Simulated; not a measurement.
# Ta3N5: the cell at several levels of theory, part 2 of 4

Plane waves. The steps go on from the part before.

### 3 r2SCAN: cell and atoms

It starts from the cell of step 2.

The input, input.yaml:

```yaml
crystal:
  lattice:
    - [1.9506736017, -5.1525375389, 0.0]
    - [1.9506736017, 5.1525375389, 0.0]
    - [0.0, 0.0, 10.3405440998]
  atoms:
    - { symbol: Ta, position: [0.8022747077, 0.1977252923, 0.25] }
    - { symbol: Ta, position: [0.1977252923, 0.8022747077, 0.75] }
    - { symbol: Ta, position: [0.8666234391, 0.1333765609, 0.5595117774] }
    - { symbol: Ta, position: [0.1333765609, 0.8666234391, 0.0595117774] }
    - { symbol: Ta, position: [0.1333765609, 0.8666234391, 0.4404882226] }
    - { symbol: Ta, position: [0.8666234391, 0.1333765609, 0.9404882226] }
    - { symbol: "N", position: [0.2367475268, 0.7632524732, 0.25] }
    - { symbol: "N", position: [0.7632524732, 0.2367475268, 0.75] }
    - { symbol: "N", position: [0.953064918, 0.046935082, 0.1192404892] }
    - { symbol: "N", position: [0.046935082, 0.953064918, 0.6192404892] }
    - { symbol: "N", position: [0.046935082, 0.953064918, 0.8807595108] }
    - { symbol: "N", position: [0.953064918, 0.046935082, 0.3807595108] }
    - { symbol: "N", position: [0.691424607, 0.308575393, 0.0739309116] }
    - { symbol: "N", position: [0.308575393, 0.691424607, 0.5739309116] }
    - { symbol: "N", position: [0.308575393, 0.691424607, 0.9260690884] }
    - { symbol: "N", position: [0.691424607, 0.308575393, 0.4260690884] }
kpoints:
  mp_grid: { grid: [6, 6, 2] }
hamiltonian:
  xc: r2scan
scf:
  occupations: { method: fermi_dirac, width: 0.02 }
relax:
  f_tol: 0.005
  cell: {}
```

On the command line:

```console
> dft run input.yaml --threads 8 --pin off --max-ram 20275MiB --backend cpu --events-out ev --progress --plain --runs-dir out
```

The log of the run:

```text
Warning: RAYON_NUM_THREADS=8 ignored (pool sized by the plan → 8); use --threads N
Engine: dft, aarch64-unknown-linux-gnu
Pseudopotentials: kind: paw
Pseudopotential: Ta, paw, valence charge 13, recommended cutoff 500 eV (meta_gga), Ta.paw
Pseudopotential: N, paw, valence charge 5, recommended cutoff 500 eV (meta_gga), N.paw
Functional definition: r2SCAN
  parameter k0 = 0.174
  parameter k1 = 0.065
  parameter a1 = 4.9479
  exchange = r2scan_x(k0 = k0, k1 = k1, a1 = a1)
  correlation = r2scan_c
Crystal: 16 atoms, lattice volume = 207.864 Å³
Basis set: ecut = 500 eV, 5293 PW (Γ), exchange–correlation on 180×180×320 points (64 copies of the dense FFT grid, shifted against one another)
Bands: 80, of which v1, the nominal top of the filled ones, is band 64 counted from 1 (63 counted from 0)
Symmetry: 8 space group operations
Space group: Cmcm (ITA 63), of the structure as read, at distance tolerance 5.9e-5 Å
k-points: 26 of 72
Non-local potential: Ta, projectors of the file, l = 0: 3, l = 1: 2, l = 2: 2, l = 3: 1
Non-local potential: N, projectors of the file, l = 0: 2, l = 1: 2, l = 2: 1
PAW form: soft (Blöchl's): semilocal exchange-correlation on the pseudo side does not see the compensation charge
PAW frozen core: Ta, regenerated for the run's functional (the file was generated under x = pbe(κ = 0.804, μ = 0.2195149727645171), c = pbe(β = 0.06672455060314922))
PAW frozen core: N, regenerated for the run's functional (the file was generated under x = pbe(κ = 0.804, μ = 0.2195149727645171), c = pbe(β = 0.06672455060314922))
PAW one-centre angular grid: Ta, 590 points (default); XC on 160 Gauss nodes
PAW one-centre angular grid: N, 302 points (default); XC on 160 Gauss nodes
Initial density: superposition of atomic densities (neutral atoms: chi_scale 0, normalization atom), corrected by the library's trained network
Initial wavefunctions: pseudopotential atomic-orbital guess
Functional: x = r2scan, c = r2scan; τ floored in thin density (d = 2e-4 eV/Å³)
SCF iter   1: F=—  HF=-63534.145087 eV  |F-HF|=—  |Δ(HF+E_count)|=         —  Δρ=1.25e-2  dr2=3.53e-1  dr2_τ=1.39e0  ethr=1.77e-3  ⟨swp⟩=7.3  Hψ=7941  notcnv=0  defer=66
preconditioner: auto → Resta (q_TF=auto, 2.516 Å⁻¹)  ε∞=6.4  [insulator: Δε(μ)=1.745 eV  Ē_g=9.938 eV  σ=0.020 eV  W_gap=1.00  n_scr=68 (ndim 8)  ℏωp=23.0 eV  f_vac=0.064  D(μ)=0.00/eV (n_scr^D=0)  ε∞_Penn≈6.4]
SCF iter   2: F=—  HF=-63534.353266 eV  |F-HF|=—  |Δ(HF+E_count)|=   2.08e-1  Δρ=6.66e-3  dr2=4.61e-2  dr2_τ=1.33e-2  ethr=2.76e-4  ⟨swp⟩=2.4  Hψ=3603  notcnv=0  defer=260
SCF iter   3: F=—  HF=-63534.357477 eV  |F-HF|=—  |Δ(HF+E_count)|=   4.21e-3  Δρ=2.52e-3  dr2=8.21e-3  dr2_τ=9.95e-4  ethr=3.60e-5  ⟨swp⟩=3.0  Hψ=3113  notcnv=0  defer=104
automatic band count: iteration 3 solves 74 bands in place of 80: the levels show a gap, and the empty bands left out lie too high to hold charge; the band table lists the bands solved (type scf.n_extra_bands for more)
SCF iter   4: F=—  HF=-63534.358460 eV  |F-HF|=—  |Δ(HF+E_count)|=   9.83e-4  Δρ=5.09e-4  dr2=4.83e-4  dr2_τ=1.20e-4  ethr=6.42e-6  ⟨swp⟩=2.0  Hψ=2653  notcnv=0  defer=104
SCF iter   5: F=—  HF=-63534.358504 eV  |F-HF|=—  |Δ(HF+E_count)|=   4.36e-5  Δρ=1.80e-4  dr2=8.82e-5  dr2_τ=6.81e-6  ethr=3.78e-7  ⟨swp⟩=2.0  Hψ=2860  notcnv=0  defer=104
SCF iter   6: F=—  HF=-63534.358574 eV  |F-HF|=—  |Δ(HF+E_count)|=   6.99e-5  Δρ=5.75e-5  dr2=1.06e-5  dr2_τ=7.51e-7  ethr=6.89e-8  ⟨swp⟩=2.0  Hψ=2592  notcnv=0  defer=104
SCF iter   7: F=—  HF=-63534.358576 eV  |F-HF|=—  |Δ(HF+E_count)|=   2.61e-6  Δρ=1.62e-5  dr2=8.74e-7  dr2_τ=9.47e-8  ethr=8.31e-9  ⟨swp⟩=2.0  Hψ=2766  notcnv=0  defer=104
SCF iter   8: F=-63534.358577 eV  HF=-63534.358577 eV  |F-HF|=7.66e-9  |Δ(HF+E_count)|=   2.95e-7  Δρ=4.81e-6  dr2=7.92e-8  dr2_τ=9.50e-9  ethr=7.81e-11  ⟨swp⟩=3.4  Hψ=8045  notcnv=0
SCF 1 converged in 8 iterations: F = -63534.358577 eV  dr2 = 7.92e-8
relax step   1: F+E_penalty+E_count = -63534.35857667 eV  Δ(F+E_penalty+E_count) = +0.000e0 eV  max|allowed force component| = 1.986e-1 eV/Å  Δτ_max = 0.0000 Å  P = -4.383 GPa  Ω = 207.864 Å³  (8 SCF iters, dr2 threshold 1.00e-7 eV, accepted)
Crystal: 16 atoms, lattice volume = 203.599 Å³
Basis set: ecut = 500 eV, 5117 PW (Γ), exchange–correlation on 180×180×320 points (64 copies of the dense FFT grid, shifted against one another)
Initial density: handed on by an earlier stage of this run
Initial wavefunctions: those handed on with the density
iter 1 solved again at ethr=2.59e-5 eV; its pass at ethr=3.10e-3 eV (dr2=3.32e-2 eV) is discarded
SCF iter   1: F=—  HF=-63534.357976 eV  |F-HF|=—  |Δ(HF+E_count)|=         —  Δρ=4.08e-3  dr2=3.67e-2  dr2_τ=7.68e-2  ethr=2.59e-5  ⟨swp⟩=3.0  Hψ=9434  notcnv=0  defer=2
automatic band count: iteration 1 solves 74 bands in place of 80: the levels show a gap, and the empty bands left out lie too high to hold charge; the band table lists the bands solved (type scf.n_extra_bands for more)
preconditioner: auto → Resta (q_TF=auto, 2.525 Å⁻¹)  ε∞=7.1  [insulator: Δε(μ)=1.638 eV  Ē_g=9.406 eV  σ=0.020 eV  W_gap=1.00  n_scr=56 (ndim 8)  ℏωp=23.3 eV  f_vac=0.058  D(μ)=0.00/eV (n_scr^D=0)  ε∞_Penn≈7.1]
SCF iter   2: F=—  HF=-63534.406676 eV  |F-HF|=—  |Δ(HF+E_count)|=   4.87e-2  Δρ=1.68e-3  dr2=7.97e-3  dr2_τ=6.25e-4  ethr=2.59e-5  ⟨swp⟩=2.0  Hψ=3224  notcnv=0
SCF iter   3: F=—  HF=-63534.405479 eV  |F-HF|=—  |Δ(HF+E_count)|=   1.20e-3  Δρ=5.51e-4  dr2=1.14e-3  dr2_τ=5.40e-5  ethr=6.23e-6  ⟨swp⟩=2.0  Hψ=2727  notcnv=0
SCF iter   4: F=—  HF=-63534.405399 eV  |F-HF|=—  |Δ(HF+E_count)|=   7.91e-5  Δρ=3.26e-4  dr2=3.11e-4  dr2_τ=4.24e-5  ethr=8.90e-7  ⟨swp⟩=2.0  Hψ=2914  notcnv=0
SCF iter   5: F=—  HF=-63534.405354 eV  |F-HF|=—  |Δ(HF+E_count)|=   4.54e-5  Δρ=1.09e-4  dr2=3.12e-5  dr2_τ=2.26e-6  ethr=2.43e-7  ⟨swp⟩=2.0  Hψ=2960  notcnv=0
SCF iter   6: F=—  HF=-63534.405362 eV  |F-HF|=—  |Δ(HF+E_count)|=   7.52e-6  Δρ=5.89e-5  dr2=9.24e-6  dr2_τ=9.40e-7  ethr=2.44e-8  ⟨swp⟩=2.0  Hψ=2861  notcnv=0
SCF iter   7: F=-63534.405361 eV  HF=-63534.405361 eV  |F-HF|=2.02e-7  |Δ(HF+E_count)|=   6.11e-7  Δρ=1.40e-5  dr2=3.85e-7  dr2_τ=2.74e-8  ethr=1.25e-9  ⟨swp⟩=3.1  Hψ=7644  notcnv=0
SCF 2 converged in 7 iterations: F = -63534.405361 eV  dr2 = 3.85e-7
relax step   2: F+E_penalty+E_count = -63534.40536111 eV  Δ(F+E_penalty+E_count) = -4.678e-2 eV  max|allowed force component| = 6.019e-2 eV/Å  Δτ_max = 0.0079 Å  P = +1.314 GPa  Ω = 203.599 Å³  energy of the carried Pulay correction = +1.619e-3 eV  (7 SCF iters, dr2 threshold 1.60e-6 eV, accepted)
Crystal: 16 atoms, lattice volume = 204.589 Å³
Basis set: ecut = 500 eV, 5121 PW (Γ), exchange–correlation on 180×180×320 points (64 copies of the dense FFT grid, shifted against one another)
iter 1 solved again at ethr=1.44e-6 eV; its pass at ethr=3.10e-3 eV (dr2=1.85e-3 eV) is discarded
SCF iter   1: F=—  HF=-63534.406462 eV  |F-HF|=—  |Δ(HF+E_count)|=         —  Δρ=9.33e-4  dr2=1.77e-3  dr2_τ=5.97e-3  ethr=1.44e-6  ⟨swp⟩=2.8  Hψ=8500  notcnv=0
automatic band count: iteration 1 solves 74 bands in place of 80: the levels show a gap, and the empty bands left out lie too high to hold charge; the band table lists the bands solved (type scf.n_extra_bands for more)
preconditioner: auto → Resta (q_TF=auto, 2.523 Å⁻¹)  ε∞=7.2  [insulator: Δε(μ)=1.628 eV  Ē_g=9.350 eV  σ=0.020 eV  W_gap=1.00  n_scr=56 (ndim 8)  ℏωp=23.2 eV  f_vac=0.062  D(μ)=0.00/eV (n_scr^D=0)  ε∞_Penn≈7.2]
SCF iter   2: F=—  HF=-63534.409673 eV  |F-HF|=—  |Δ(HF+E_count)|=   3.21e-3  Δρ=4.28e-4  dr2=4.21e-4  dr2_τ=2.86e-5  ethr=1.39e-6  ⟨swp⟩=2.0  Hψ=3092  notcnv=0
SCF iter   3: F=—  HF=-63534.409669 eV  |F-HF|=—  |Δ(HF+E_count)|=   4.30e-6  Δρ=1.33e-4  dr2=5.14e-5  dr2_τ=3.15e-6  ethr=3.29e-7  ⟨swp⟩=2.0  Hψ=2933  notcnv=0
SCF iter   4: F=—  HF=-63534.409669 eV  |F-HF|=—  |Δ(HF+E_count)|=   4.73e-8  Δρ=1.07e-4  dr2=2.94e-5  dr2_τ=4.59e-6  ethr=4.02e-8  ⟨swp⟩=2.0  Hψ=2964  notcnv=0
SCF iter   5: F=—  HF=-63534.409663 eV  |F-HF|=—  |Δ(HF+E_count)|=   5.43e-6  Δρ=2.42e-5  dr2=1.68e-6  dr2_τ=8.00e-8  ethr=2.30e-8  ⟨swp⟩=2.0  Hψ=2958  notcnv=0
SCF iter   6: F=-63534.409663 eV  HF=-63534.409664 eV  |F-HF|=5.97e-7  |Δ(HF+E_count)|=   5.16e-7  Δρ=1.87e-5  dr2=9.10e-7  dr2_τ=1.21e-7  ethr=1.25e-9  ⟨swp⟩=5.0  Hψ=6784  notcnv=0
SCF 3 converged in 6 iterations: F = -63534.409663 eV  dr2 = 9.10e-7
relax step   3: F+E_penalty+E_count = -63534.40966307 eV  Δ(F+E_penalty+E_count) = -4.302e-3 eV  max|allowed force component| = 1.842e-2 eV/Å  Δτ_max = 0.0030 Å  P = -0.027 GPa  Ω = 204.589 Å³  energy of the carried Pulay correction = +1.240e-3 eV  (6 SCF iters, dr2 threshold 1.60e-6 eV, accepted)
[... 12 lines left out ...]
relax step   4: F+E_penalty+E_count = -63534.40963331 eV  Δ(F+E_penalty+E_count) = +2.976e-5 eV  max|allowed force component| = 2.453e-2 eV/Å  Δτ_max = 0.0028 Å  P = +0.010 GPa  Ω = 204.550 Å³  energy of the carried Pulay correction = +1.255e-3 eV  (6 SCF iters, dr2 threshold 1.14e-7 eV, rejected (line search))
[... 14 lines left out ...]
relax step   5: F+E_penalty+E_count = -63534.40991422 eV  Δ(F+E_penalty+E_count) = -2.511e-4 eV  max|allowed force component| = 6.857e-3 eV/Å  Δτ_max = 0.0010 Å  P = -0.004 GPa  Ω = 204.566 Å³  energy of the carried Pulay correction = +1.249e-3 eV  (9 SCF iters, accepted)
[... 10 lines left out ...]
relax step   6: F+E_penalty+E_count = -63534.40992981 eV  Δ(F+E_penalty+E_count) = -1.559e-5 eV  max|allowed force component| = 1.601e-3 eV/Å  Δτ_max = 0.0008 Å  P = -0.001 GPa  Ω = 204.563 Å³  energy of the carried Pulay correction = +1.250e-3 eV  (6 SCF iters, dr2 threshold 2.94e-9 eV, accepted)
Basis set: ecut = 500 eV, 5125 PW (Γ), exchange–correlation on 160×160×320 points (64 copies of the dense FFT grid, shifted against one another)
Initial wavefunctions: pseudopotential atomic-orbital guess (no wavefunctions were taken with the density)
iter 1 solved again at ethr=8.06e-8 eV; its pass at ethr=3.10e-3 eV (dr2=1.03e-4 eV) is discarded
SCF iter   1: F=—  HF=-63534.408643 eV  |F-HF|=—  |Δ(HF+E_count)|=         —  Δρ=3.71e-5  dr2=2.80e-7  dr2_τ=1.85e-6  ethr=8.06e-8  ⟨swp⟩=4.4  Hψ=15156  notcnv=0
preconditioner: auto → Resta (q_TF=auto, 2.523 Å⁻¹)  ε∞=6.5  [insulator: Δε(μ)=1.632 eV  Ē_g=9.927 eV  σ=0.020 eV  W_gap=1.00  n_scr=56 (ndim 8)  ℏωp=23.2 eV  f_vac=0.061  D(μ)=0.00/eV (n_scr^D=0)  ε∞_Penn≈6.5]
SCF iter   2: F=—  HF=-63534.408690 eV  |F-HF|=—  |Δ(HF+E_count)|=   4.71e-5  Δρ=1.94e-5  dr2=8.16e-8  dr2_τ=1.00e-7  ethr=2.19e-10  ⟨swp⟩=2.3  Hψ=3835  notcnv=0
SCF iter   3: F=—  HF=-63534.408690 eV  |F-HF|=—  |Δ(HF+E_count)|=   1.74e-7  Δρ=3.12e-6  dr2=1.76e-8  dr2_τ=5.35e-9  ethr=6.37e-11  ⟨swp⟩=2.0  Hψ=3120  notcnv=0
SCF iter   4: F=—  HF=-63534.408690 eV  |F-HF|=—  |Δ(HF+E_count)|=   2.34e-9  Δρ=5.75e-7  dr2=4.84e-10  dr2_τ=1.19e-10  ethr=1.38e-11  ⟨swp⟩=2.0  Hψ=3116  notcnv=0
SCF iter   5: F=-63534.408690 eV  HF=-63534.408690 eV  |F-HF|=1.46e-11  |Δ(HF+E_count)|=  2.11e-10  Δρ=1.30e-7  dr2=2.31e-11  dr2_τ=7.42e-12  ethr=1.00e-12  ⟨swp⟩=5.0  Hψ=7252  notcnv=0
SCF 7 converged in 5 iterations: F = -63534.408690 eV  dr2 = 2.31e-11
relax step   7: F+E_penalty+E_count = -63534.40869047 eV  Δ(F+E_penalty+E_count) = +1.239e-3 eV  max|allowed force component| = 1.611e-3 eV/Å  Δτ_max = 0.0000 Å  P = +0.001 GPa  Ω = 204.563 Å³  stress off target by 1.85e-3 GPa  SCF on the basis re-selected at this cell (its energy is not comparable with the rows above)  (5 SCF iters)
basis re-selected at this cell: Δ(F+E_penalty+E_count) = +1.239e-3 eV, ΔP = +0.001 GPa vs the last step (what re-selecting the basis moved, of the pressure what is left beyond the Pulay correction that the steps carried, after the strain that the cell walked since its last selection, with what the two solves' SCF thresholds leave and, on support functions, any second-order correction that the steps lacked; it is no measure of the basis error at this ecutwfc). The dense FFT grid was sized anew with the basis: this SCF ran on 40×40×80 points, the steps before it on 45×45×80, so part of this shift can come from that change (see relax.cell in the input reference). This SCF's stress stands 1.85e-3 GPa from its target on what of the cell is left free (relax.cell.stress_tol is 5.00e-2 GPa) and its largest allowed force component is 1.61e-3 eV/Å (relax.f_tol is 5.00e-3 eV/Å): within both
SCF converged after 5 iterations
Free energy (F): -63534.408690 eV
Harris-Foulkes:  -63534.408690 eV  (|F-HF|=1.46e-11)
Internal energy: -63534.408690 eV  (E = F + TS)
E sigma→0 (E₀):  -63534.408690 eV
Fermi energy:    12.471922 eV
--- Per-component energies (eV) ---
  E_band       = -1115.753140
  E_kinetic    = 3505.222245
  E_local      = -7474.413206  (includes V_loc(G=0)·N_el)
  E_nonlocal   = 538.281460
  E_hartree    = 2647.459490
  E_xc         = -1824.040912
  E_vxc        = -2176.293155  (∫ρ·V_xc dr)
  E_paw        = -51825.850153  (= ΣΔE_a)
  E_vpaw       = -918.035428  (= ΣTr[D̂ρ^β])
  E_aug_tail   = 0.000640  (compensation charges beyond the density's cutoff)
  E_vtau       = 114.565251  (kinetic-family band-sum trace: ∫τ·v_τ [+ j·A + Jᵃ·Aᵃ] dr)
  E_ewald      = -9096.234928
  E_core_change = -4.833327  (= ΣΔE_core)
  E_smearing   = -0.000000  (= −TS)
  E_closure    = 0.000000  (closes the sum)
  Σ components = -63534.408690   (vs F -63534.408690, Δ=0.00e0)
--- Forces (eV/Å), atoms counted from 1 ---
  atom   1  Ta     0.00000000    -0.00083829    -0.00000000
  atom   2  Ta     0.00000000     0.00083829     0.00000000
  atom   3  Ta     0.00000000     0.00107695    -0.00047313
  atom   4  Ta     0.00000000    -0.00107695    -0.00047313
  atom   5  Ta     0.00000000    -0.00107695     0.00047313
  atom   6  Ta     0.00000000     0.00107695     0.00047313
  atom   7  N      0.00000000    -0.00028107    -0.00000000
  atom   8  N      0.00000000     0.00028107     0.00000000
  atom   9  N      0.00000000     0.00088313     0.00161083
  atom  10  N     -0.00000000    -0.00088313     0.00161083
  atom  11  N     -0.00000000    -0.00088313    -0.00161083
  atom  12  N      0.00000000     0.00088313    -0.00161083
  atom  13  N     -0.00000000     0.00076859     0.00009917
  atom  14  N     -0.00000000    -0.00076859     0.00009917
  atom  15  N     -0.00000000    -0.00076859    -0.00009917
  atom  16  N     -0.00000000     0.00076859    -0.00009917
  max |Σ_I F_I| component: 6.94e-18 eV/Å
--- Stress (GPa, compression-positive) ---
        0.001847      -0.000000       0.000000
       -0.000000       0.000755      -0.000000
        0.000000      -0.000000      -0.000757
  P = ⅓ Tr σ = 0.0006 GPa (0.006 kbar)
--- Relaxed structure (6 steps of the walk, 5 accepted, 1 SCFs on fresh bases) ---
  F+E_penalty+E_count = -63534.40869047 eV   max|allowed force component| = 1.611e-3 eV/Å   (the final SCF, on the basis selected at the relaxed cell)
  cell:  # Å, volume = 204.5632 Å³
    - [1.9361813760162663, -5.130163054063225, 0.0]
    - [1.9361813760162663, 5.130163054063225, 0.0]
    - [0.0, 0.0, 10.29722803353913]
  atoms:
    - { symbol: Ta, position: [0.8032532813145982, 0.19674671868540183, 0.25] }
    - { symbol: Ta, position: [0.19674671868540183, 0.8032532813145982, 0.7499999999999999] }
    - { symbol: Ta, position: [0.8666648802760764, 0.1333351197239237, 0.5599947404125192] }
    - { symbol: Ta, position: [0.1333351197239237, 0.8666648802760764, 0.05999474041251924] }
    - { symbol: Ta, position: [0.1333351197239237, 0.8666648802760764, 0.44000525958748066] }
    - { symbol: Ta, position: [0.8666648802760764, 0.1333351197239237, 0.9400052595874804] }
    - { symbol: N, position: [0.2369586178987858, 0.7630413821012142, 0.25] }
    - { symbol: N, position: [0.7630413821012142, 0.2369586178987858, 0.7499999999999999] }
    - { symbol: N, position: [0.953013863420104, 0.046986136579896254, 0.11873508516633671] }
    - { symbol: N, position: [0.046986136579896254, 0.953013863420104, 0.6187350851663368] }
    - { symbol: N, position: [0.046986136579896254, 0.953013863420104, 0.8812649148336631] }
    - { symbol: N, position: [0.953013863420104, 0.046986136579896254, 0.38126491483366315] }
    - { symbol: N, position: [0.6920968297301887, 0.3079031702698113, 0.07407702389815836] }
    - { symbol: N, position: [0.3079031702698113, 0.6920968297301887, 0.5740770238981583] }
    - { symbol: N, position: [0.3079031702698113, 0.6920968297301887, 0.9259229761018416] }
    - { symbol: N, position: [0.6920968297301887, 0.3079031702698113, 0.4259229761018416] }
```

It took 39 s on 8 threads of Arm Neoverse V2, shared host; peak memory 1.9 GiB.

The path of the relaxation:

| step | energy change (meV/atom) | largest force (eV/Å) | pressure (GPa) | volume (Å³/atom) |
| --- | --- | --- | --- | --- |
| 1 | 0.0 | 0.1986 | -4.38 | 12.992 |
| 2 | -2.9 | 0.0602 | 1.31 | 12.725 |
| 3 | -3.2 | 0.0184 | -0.03 | 12.787 |
| 4* | -3.2 | 0.0245 | 0.01 | 12.784 |
| 5 | -3.2 | 0.0069 | 0.00 | 12.785 |
| 6 | -3.2 | 0.0016 | 0.00 | 12.785 |
| 7 | -3.1 | 0.0016 | 0.00 | 12.785 |

A star marks a trial step that the optimiser took back.

Step 7 solves the same cell on a plane-wave basis chosen anew, so the energy can jump there without a move.

The table lists every geometry solved, with passes on a fresh basis, whose energies don't compare exactly with the rows above.

|  | before | after | change |
| --- | --- | --- | --- |
| a (Å) | 3.901 | 3.872 | -0.74 % |
| b (Å) | 10.305 | 10.260 | -0.43 % |
| c (Å) | 10.341 | 10.297 | -0.42 % |
| volume (Å³/atom) | 12.991 | 12.785 | -1.59 % |
| shortest distance (Å) | 1.958 | 1.947 | -0.59 % |
| space group | Cmcm | Cmcm | same |

[end of part 2 of 4]
